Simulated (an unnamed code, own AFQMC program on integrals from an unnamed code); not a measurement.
# WB (doublet): AFQMC on the coupled-cluster ladder at distance W1–B2 = 2.576 Å, def2-SVP

How near does AFQMC come to the top of the ladder for WB (doublet)?

Computed with the unnamed code, Gaussian basis, and an in-house AFQMC program on its integrals; all values are calculated. Level: def2-SVP, frozen cores.

To be run: PBE (unrestricted); r2SCAN (unrestricted); PBE0 (unrestricted); B3LYP (unrestricted); B2PLYP (unrestricted); CCSD(T) on UHF; Phaseless AFQMC, CISD trial on UHF; Phaseless AFQMC, single-determinant trial on UHF; CCSD(T) on ROHF; Phaseless AFQMC, CISD trial on ROHF; Phaseless AFQMC, single-determinant trial on ROHF.

15 further runs of the same task are left out: 1 for a known fault of the program, 14 that didn't finish. Runs told in other sessions of the task aren't counted.

**1. What is computed**

The geometry derives from a PBE0/def2-TZVP stationary point (not a proven minimum). One bond is set to the value named and the two fragments are kept rigid. No spin-orbit coupling is included. Elements past krypton take def2 core potentials.

2 atoms, charge 0, spin multiplicity 2.

Atoms are counted from 1 here; the program's logs count them from 0.

Bond lengths: W1–B2 2.576 Å.

**2. PBE (unrestricted)**

in.yaml reads:

```yaml
crystal:
  periodic: [false, false, false]
  atoms:
    - {symbol: W, position_ang: [0.000000, 0.000000, 0.000000]}
    - {symbol: B, position_ang: [0.000000, 0.000000, 2.576000]}
basis:
  gaussian: {orbitals: def2-SVP}
magnetization: {spin_polarized: true, initial_magnetization: 1}
hamiltonian: {xc: {name: PBE}}
output: {orbitals: {seedname: orbitals}}
```

Launch:

```
> dft run in.yaml --threads 1 --pin off --events-out ev --progress --plain --max-ram 1382MiB
```

What it wrote, cut to the lines that bear on the results:

```text
Functional definition: PBE
  name "PBE"
  cite "Perdew, Burke & Ernzerhof, Phys. Rev. Lett. 77, 3865 (1996) doi:10.1103/PhysRevLett.77.3865"
  parent pbe
[...]
461 factors; their error is unknown
[...]
mean field -2492.19504945 eV, -91.5864787970 hartree, gradient 1.6e-6 eV, S^2 2.653331; 35 other end points of the search recorded, 0 dependent functions left out
reference -2492.19507912 eV, -91.5864798871 hartree; 10, 9 occupied and 36, 37 virtual orbitals, 461 factors
Total energy: -2492.19507912 eV, -91.5864798871 hartree
```

Run time: 1.7 min. Hardware: 1 thread of Intel Xeon Platinum 8259CL at 2.50GHz (Skylake/Cascade Lake), shared host.

From the report: ⟨S²⟩ of the determinant 2.653 (pure doublet: 0.75). The determinant of PBE (⟨S²⟩ 2.65) is far from a pure spin state, so its energy mixes those of several spin states; that is harmless only where they are near-degenerate.

**3. r2SCAN (unrestricted)**

Edit in.yaml of step 2 so:

```diff
@@ -8,3 +8,2 @@
 magnetization: {spin_polarized: true, initial_magnetization: 1}
-hamiltonian: {xc: {name: PBE}}
-output: {orbitals: {seedname: orbitals}}
+hamiltonian: {xc: {name: r2SCAN}}
```

Launched as before.

What it wrote:

```text
Functional definition: r2SCAN
  name "r2SCAN"
  cite "Furness, Kaplan, Ning, Perdew & Sun, J. Phys. Chem. Lett. 11, 8208 (2020) doi:10.1021/acs.jpclett.0c02405"
  cite "Furness, Kaplan, Ning, Perdew & Sun, J. Phys. Chem. Lett. 11, 9248 (2020) doi:10.1021/acs.jpclett.0c03077"
  parent r2scan
  parameter k0 = 0.174
  parameter k1 = 0.065
  parameter a1 = 4.9479
  exchange = r2scan_x(k0 = k0, k1 = k1, a1 = a1)
  correlation = r2scan_c
461 factors; their error is unknown
mean field evaluation 1: about -2487.9968 eV, gradient 1.6e1 eV
mean field evaluation 2: about -2448.4787 eV, gradient 6.0e1 eV
mean field evaluation 4: about -2491.5831 eV, gradient 1.1e1 eV
mean field evaluation 8: about -2492.6006 eV, gradient 4.9e-1 eV
mean field evaluation 16: about -2492.5831 eV, gradient 3.0e-3 eV
mean field evaluation 32: about -2492.6754 eV, gradient 6.4e-1 eV
mean field evaluation 64: about -2471.5799 eV, gradient 2.9e2 eV
mean field evaluation 96: about -2492.6450 eV, gradient 3.9e-2 eV
mean field evaluation 128: about -2492.6571 eV, gradient 3.4e-3 eV
mean field evaluation 160: about -2436.4880 eV, gradient 8.6e1 eV
mean field evaluation 192: about -2492.0035 eV, gradient 1.0e-3 eV
mean field evaluation 224: about -2491.5197 eV, gradient 1.3e-3 eV
mean field evaluation 256: about -2490.3961 eV, gradient 1.1e1 eV
mean field evaluation 288: about -2492.0249 eV, gradient 1.4e0 eV
mean field evaluation 320: about -2492.4956 eV, gradient 9.0e-1 eV
mean field evaluation 352: about -2490.6416 eV, gradient 5.9e-1 eV
mean field evaluation 384: about -2491.2001 eV, gradient 1.0e1 eV
mean field evaluation 416: about -2492.5847 eV, gradient 4.1e-2 eV
mean field evaluation 448: about -2491.6512 eV, gradient 3.0e-5 eV
mean field evaluation 480: about -2492.6782 eV, gradient 4.0e-1 eV
mean field evaluation 512: about -2492.6141 eV, gradient 6.7e-1 eV
mean field evaluation 544: about -2492.6783 eV, gradient 6.8e-1 eV
mean field evaluation 576: about -2492.0600 eV, gradient 2.8e-1 eV
mean field evaluation 608: about -2492.0580 eV, gradient 4.0e-1 eV
mean field evaluation 640: about -2492.0325 eV, gradient 4.0e-1 eV
mean field evaluation 672: about -2492.6566 eV, gradient 1.2e-1 eV
mean field evaluation 704: about -2492.1653 eV, gradient 3.1e0 eV
mean field evaluation 736: about -2490.6173 eV, gradient 1.1e0 eV
mean field evaluation 768: about -2492.6812 eV, gradient 6.3e-2 eV
mean field evaluation 800: about -2492.5616 eV, gradient 1.0e0 eV
Error: SIGTERM received: run cancelled behind 808 evaluations of the mean field
```

Run time: 5 min. Hardware: 1 thread of Intel Xeon Platinum 8259CL at 2.50GHz (Skylake/Cascade Lake), shared host.

The run was cut at its time limit; it gives no energy for the table.

**4. PBE0 (unrestricted)**

Edit in.yaml of step 3 so:

```diff
@@ -8,2 +8,3 @@
 magnetization: {spin_polarized: true, initial_magnetization: 1}
-hamiltonian: {xc: {name: r2SCAN}}
+hamiltonian: {xc: {name: PBE0}}
+output: {orbitals: {seedname: orbitals}}
```

Same command.

What it wrote, cut to the lines that bear on the results:

```text
Functional definition: PBE0
  name "PBE0"
  cite "Adamo & Barone, J. Chem. Phys. 110, 6158 (1999) doi:10.1063/1.478522"
  cite "Perdew, Burke & Ernzerhof, Phys. Rev. Lett. 77, 3865 (1996) doi:10.1103/PhysRevLett.77.3865"
  parent pbe
[...]
461 factors; integrals over basis functions are off by at most 1.2e-3 eV
[...]
mean field -2490.68729775 eV, -91.5310699439 hartree, gradient 6.2e-6 eV, S^2 2.700706; 30 other end points of the search recorded, 0 dependent functions left out
reference -2490.68732012 eV, -91.5310707658 hartree; 10, 9 occupied and 36, 37 virtual orbitals, 461 factors
Total energy: -2490.68732012 eV, -91.5310707658 hartree
```

Run time: 1.8 min. Hardware: 1 thread of Intel Xeon Platinum 8259CL at 2.50GHz (Skylake/Cascade Lake), shared host.

From the report: ⟨S²⟩ of the determinant 2.701 (pure doublet: 0.75). The determinant of PBE0 (⟨S²⟩ 2.70) is far from a pure spin state, so its energy mixes those of several spin states; that is harmless only where they are near-degenerate.

**5. B3LYP (unrestricted)**

Edit in.yaml of step 4 so:

```diff
@@ -8,3 +8,2 @@
 magnetization: {spin_polarized: true, initial_magnetization: 1}
-hamiltonian: {xc: {name: PBE0}}
-output: {orbitals: {seedname: orbitals}}
+hamiltonian: {xc: {name: B3LYP}}
```

Launched as before.

What it wrote, cut to the lines that bear on the results:

```text
Functional definition: B3LYP
  name "B3LYP"
  cite "Stephens, Devlin, Chabalowski & Frisch, J. Phys. Chem. 98, 11623 (1994) doi:10.1021/j100096a001"
  cite "Becke, Phys. Rev. A 38, 3098 (1988) doi:10.1103/PhysRevA.38.3098"
  cite "Lee, Yang & Parr, Phys. Rev. B 37, 785 (1988) doi:10.1103/PhysRevB.37.785"
  cite "Vosko, Wilk & Nusair, Can. J. Phys. 58, 1200 (1980) doi:10.1139/p80-159"
[...]
461 factors; integrals over basis functions are off by at most 1.2e-3 eV
[...]
mean field -2492.93188852 eV, -91.6135571332 hartree, gradient 2.2e-6 eV, S^2 2.623591; 37 other end points of the search recorded, 0 dependent functions left out
reference -2492.93206869 eV, -91.6135637545 hartree; 10, 9 occupied and 36, 37 virtual orbitals, 461 factors
Total energy: -2492.93206869 eV, -91.6135637545 hartree
```

Run time: 2.3 min. Hardware: 1 thread of Intel Xeon Platinum 8259CL at 2.50GHz (Skylake/Cascade Lake), shared host.

From the report: ⟨S²⟩ of the determinant 2.624 (pure doublet: 0.75). The determinant of B3LYP (⟨S²⟩ 2.62) is far from a pure spin state, so its energy mixes those of several spin states; that is harmless only where they are near-degenerate.

**6. B2PLYP (unrestricted)**

Edit in.yaml of step 5 so:

```diff
@@ -8,2 +8,3 @@
 magnetization: {spin_polarized: true, initial_magnetization: 1}
-hamiltonian: {xc: {name: B3LYP}}
+hamiltonian: {xc: {name: B2PLYP}}
+correlation: {electrons: outside_noble_gas}
```

The command is unchanged.

What it wrote, cut to the lines that bear on the results:

```text
Functional definition: B2PLYP
  name "B2PLYP"
  cite "Grimme, J. Chem. Phys. 124, 034108 (2006) doi:10.1063/1.2148954"
  cite "Becke, Phys. Rev. A 38, 3098 (1988) doi:10.1103/PhysRevA.38.3098"
  cite "Lee, Yang & Parr, Phys. Rev. B 37, 785 (1988) doi:10.1103/PhysRevB.37.785"
[...]
461 factors; integrals over basis functions are off by at most 1.2e-3 eV
[...]
mean field -2484.02085022 eV, -91.2860825158 hartree, gradient 3.6e-7 eV, S^2 3.310850; 20 other end points of the search recorded, 0 dependent functions left out
5 core orbitals not correlated: weight in the atoms' cores, before any rotation towards them, 1.000 or more for the frozen orbitals, at most 0.000 for the correlated occupied ones
reference -2484.02096261 eV, -91.2860866460 hartree; 5, 4 occupied and 36, 37 virtual orbitals, 461 factors
second order -4.66490584 eV of doubles, -0.00000000 eV of singles
Total energy: -2485.28048719 eV, -91.3323733205 hartree
```

It took 2 min on 1 thread of Intel Xeon Platinum 8259CL at 2.50GHz (Skylake/Cascade Lake), shared host.

From the report: ⟨S²⟩ of the determinant 3.311 (pure doublet: 0.75). The determinant of B2PLYP (⟨S²⟩ 3.31) is far from a pure spin state, so its energy mixes those of several spin states; that is harmless only where they are near-degenerate.

**7. CCSD(T) on UHF**

Edit in.yaml of step 6 so:

```diff
@@ -8,3 +8,2 @@
 magnetization: {spin_polarized: true, initial_magnetization: 1}
-hamiltonian: {xc: {name: B2PLYP}}
-correlation: {electrons: outside_noble_gas}
+correlation: {method: ccsd_t, electrons: outside_noble_gas, hamiltonian_folder: ham}
```

The command is unchanged.

What it wrote, cut to the lines that bear on the results:

```text
Functional definition: HF
  name "HF"
  cite "Fock, Z. Phys. 61, 126 (1930) doi:10.1007/BF01340294"
  parent pbe
[...]
461 factors; integrals over basis functions are off by at most 1.2e-3 eV
[...]
mean field -2470.89264799 eV, -90.8036299826 hartree, gradient 2.3e-6 eV, S^2 3.570939; 101 other end points of the search recorded, 0 dependent functions left out
determinant -2470.89264799 eV, -90.8036299826 hartree, with singles and doubles -2475.10037811 eV, -90.9582612123 hartree
determinant -2470.87287826 eV, -90.8029034581 hartree, with singles and doubles -2475.06591754 eV, -90.9569948098 hartree
determinant -2470.87169877 eV, -90.8028601129 hartree, with singles and doubles -2475.06188842 eV, -90.9568467421 hartree
determinant -2470.86983403 eV, -90.8027915850 hartree, with singles and doubles -2475.07076577 eV, -90.9571729790 hartree
[...]
determinant -2468.65676543 eV, -90.7214628140 hartree, with singles and doubles -2474.52678207 eV, -90.9371819466 hartree
determinant -2467.97379104 eV, -90.6963639681 hartree, with singles and doubles -2473.79980909 eV, -90.9104661823 hartree
determinant -2467.57612181 eV, -90.6817498935 hartree, with no singles and doubles
5 core orbitals not correlated: weight in the atoms' cores, before any rotation towards them, 0.999 or more for the frozen orbitals, at most 0.000 for the correlated occupied ones
reference -2470.74885092 eV, -90.7983455375 hartree; 5, 4 occupied and 36, 37 virtual orbitals, 461 factors
second order -3.12318036 eV of doubles, -0.00000000 eV of singles
cycle   1  -4.66532451 eV  change    1.7e-6 eV  update   5.4e-6
perturbative correction -0.65523975 eV, -0.0240796166 hartree
WARN: the results are in doubt because among natural orbitals the method converges to other amplitudes
Total energy: -2476.06941518 eV, -90.9938726677 hartree
In doubt: among natural orbitals the method converges to other amplitudes
```

It took 4.8 min on 1 thread of Intel Xeon Platinum 8259CL at 2.50GHz (Skylake/Cascade Lake), shared host.

From the report: ⟨S²⟩ of the determinant 3.624 (pure doublet: 0.75); correlation -5.3206 eV; T1 0.077; largest double amplitude 0.31. The determinant of CCSD(T) (⟨S²⟩ 3.62) is far from a pure spin state, so its energy mixes those of several spin states; high orders of coupled cluster remove much of that, low ones don't. Mind the lines of doubt at the end of the log.

This run also writes the integrals to the folder ham.

(Part 1 of 2 ends here.)
